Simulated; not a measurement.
## Molecular dynamics of Sc8H7Cl8

Input:

```yaml
accuracy: low
crystal:
  lattice:
    - [-3.565158, -2.058345, 9.416298]
    - [3.565158, -2.058345, 9.416298]
    - [0.0, 4.11669, 9.416298]
  atoms:
    - { symbol: Sc, position: [0.88217368, 0.88338339, 0.87305764] }
    - { symbol: Sc, position: [0.13011006, 0.10709918, 0.13960508] }
    - { symbol: H, position: [0.82634549, 0.75751276, 0.8477064] }
    - { symbol: H, position: [0.2154079, 0.18946774, 0.17102655] }
    - { symbol: Cl, position: [0.38437392, 0.37468021, 0.43084452] }
    - { symbol: Cl, position: [0.58192173, 0.65823311, 0.57602582] }
    - { symbol: Sc, position: [0.37622325, 0.39935837, 0.85131994] }
    - { symbol: Sc, position: [0.61578464, 0.5663634, 0.17831199] }
    - { symbol: H, position: [0.29947033, 0.32054682, 0.7884538] }
    - { symbol: Cl, position: [0.89008572, 0.87040476, 0.40456663] }
    - { symbol: Cl, position: [0.10938831, 0.13364602, 0.54080455] }
    - { symbol: Sc, position: [0.4179651, 0.88326213, 0.33112884] }
    - { symbol: Sc, position: [0.622245, 0.1180363, 0.62123042] }
    - { symbol: H, position: [0.31124787, 0.83418296, 0.28294022] }
    - { symbol: H, position: [0.7016425, 0.17029741, 0.71165986] }
    - { symbol: Cl, position: [0.92949308, 0.34526366, 0.92804108] }
    - { symbol: Cl, position: [0.13282372, 0.60280104, 0.09235668] }
    - { symbol: Sc, position: [0.8864416, 0.41024701, 0.35149386] }
    - { symbol: Sc, position: [0.09133727, 0.64503938, 0.64405925] }
    - { symbol: H, position: [0.7973608, 0.25146186, 0.34447981] }
    - { symbol: H, position: [0.23047853, 0.70442015, 0.65771909] }
    - { symbol: Cl, position: [0.37366035, 0.84779654, 0.97324795] }
    - { symbol: Cl, position: [0.56784865, 0.15318738, 0.0665993] }
basis:
  ecutwfc: 420.0
kpoints:
  mp_grid: { grid: [2, 2, 2] }
hamiltonian:
  xc: pbe
scf:
  occupations: { method: fermi_dirac, width: 0.05 }
  lower_state_search: "off"
md:
  timestep: 0.5
  n_steps: 210
  ensemble: nve
  temperature: 1560.0
  initial_velocities: maxwell_boltzmann
  seed: 535097
```

Launched with:

```bash
$ dft run input.yaml --threads 2 --pin off --max-ram 5120MiB --backend cpu --events-out ev --progress --plain --runs-dir out
```

It goes on from the last frame of an earlier run, with new velocities.

Output, in part (step lines):

```
md step     0: t =     0.00 fs  T =  1560.0 K  F+E_penalty+E_count = -25862.18071150 eV  E_kin = 4.436203 eV  conserved = -25857.74450833 eV  (10 SCF iters)
md step     1: t =     0.50 fs  T =  1561.9 K  F+E_penalty+E_count = -25862.18624259 eV  E_kin = 4.441592 eV  conserved = -25857.74465094 eV  (9 SCF iters)
md step     2: t =     1.00 fs  T =  1562.9 K  F+E_penalty+E_count = -25862.18929894 eV  E_kin = 4.444515 eV  conserved = -25857.74478430 eV  (9 SCF iters)
md step     3: t =     1.50 fs  T =  1562.4 K  F+E_penalty+E_count = -25862.18795390 eV  E_kin = 4.443071 eV  conserved = -25857.74488261 eV  (9 SCF iters)
md step     4: t =     2.00 fs  T =  1559.9 K  F+E_penalty+E_count = -25862.18081807 eV  E_kin = 4.435892 eV  conserved = -25857.74492613 eV  (9 SCF iters)
md step     5: t =     2.50 fs  T =  1555.2 K  F+E_penalty+E_count = -25862.16733718 eV  E_kin = 4.422434 eV  conserved = -25857.74490326 eV  (4 SCF iters)
md step     6: t =     3.00 fs  T =  1548.4 K  F+E_penalty+E_count = -25862.14795440 eV  E_kin = 4.403140 eV  conserved = -25857.74481449 eV  (4 SCF iters)
md step     7: t =     3.50 fs  T =  1540.0 K  F+E_penalty+E_count = -25862.12410630 eV  E_kin = 4.379435 eV  conserved = -25857.74467165 eV  (3 SCF iters)
[... lines left out ...]
md step   210: t =   105.00 fs  T =  1192.0 K  F+E_penalty+E_count = -25861.13413986 eV  E_kin = 3.389757 eV  conserved = -25857.74438314 eV  (9 SCF iters)
```

The steps, from the saved trajectory:

```tsv
time (fs)	T (K)	potential energy less start (eV)	conserved less start (meV/atom)
0	1560	0.000	0.00
3.5	1540	0.057	-0.01
7	1510	0.143	0.02
10.5	1550	0.028	-0.03
14	1446	0.323	0.00
17.5	1357	0.578	0.02
21	1368	0.545	0.01
24.5	1404	0.442	-0.02
28	1316	0.692	-0.02
31.5	1136	1.206	0.02
35	1117	1.261	0.04
38.5	1309	0.711	-0.04
42	1328	0.658	-0.02
45.5	1167	1.119	0.01
49	1049	1.455	0.03
52.5	1072	1.389	0.00
56	1067	1.401	0.01
59.5	1091	1.335	0.04
63	1246	0.891	-0.03
66.5	1219	0.968	-0.04
70	983	1.642	0.04
73.5	944	1.753	0.04
77	1125	1.236	-0.02
80.5	1160	1.138	-0.03
84	997	1.602	0.02
87.5	882	1.928	0.03
91	878	1.941	0.03
94.5	980	1.650	0.02
98	1117	1.258	-0.01
101.5	1184	1.070	0.00
105	1192	1.047	0.01
```

The run went to its last step. The conserved energy stayed within 0.057 meV per atom of its start (net change 0.0054 meV per atom), so the integration is sound. A run of 0.1 ps of so small a system gives no equilibrium averages. Limits of this set-up: coarse k mesh, odd electron count without spin, a small cell, in which the defect meets its images, a typed lattice constant that wasn't relaxed here, low accuracy level.

Mean squared displacements from the first frame to the last, about the centre of mass: Sc 0.12 Å², H 0.18 Å², Cl 0.33 Å².

Last frame:

```xyz
23
Lattice="-3.5652 -2.0583 9.4163 3.5652 -2.0583 9.4163 0.0000 4.1167 9.4163" Properties=species:S:1:pos:R:3
Sc 0.183 -0.166 24.762
Sc 0.007 0.063 3.376
H 0.198 -0.161 22.885
H 0.092 0.310 5.592
Cl -0.157 0.341 10.934
Cl -0.395 -0.275 17.152
Sc -0.119 2.169 15.597
Sc 0.010 -2.268 12.972
H -0.236 2.032 13.641
Cl 0.208 -1.542 20.515
Cl -0.153 1.882 7.810
Sc 1.756 -1.128 15.604
Sc -1.687 0.971 12.755
H 1.528 -0.958 13.359
H -1.872 0.868 15.036
Cl -1.643 1.597 20.422
Cl 1.915 -1.440 7.504
Sc -1.766 -1.148 15.267
Sc 1.636 1.123 12.948
H -1.960 -0.920 13.382
H 1.739 0.907 14.918
Cl 2.108 0.910 20.559
Cl -1.896 -0.984 7.716
```

Run time: 16 min on 2 threads of Intel(R) Xeon(R) Platinum 8488C (Sapphire Rapids), on a shared host, peak memory 1.1 GiB.
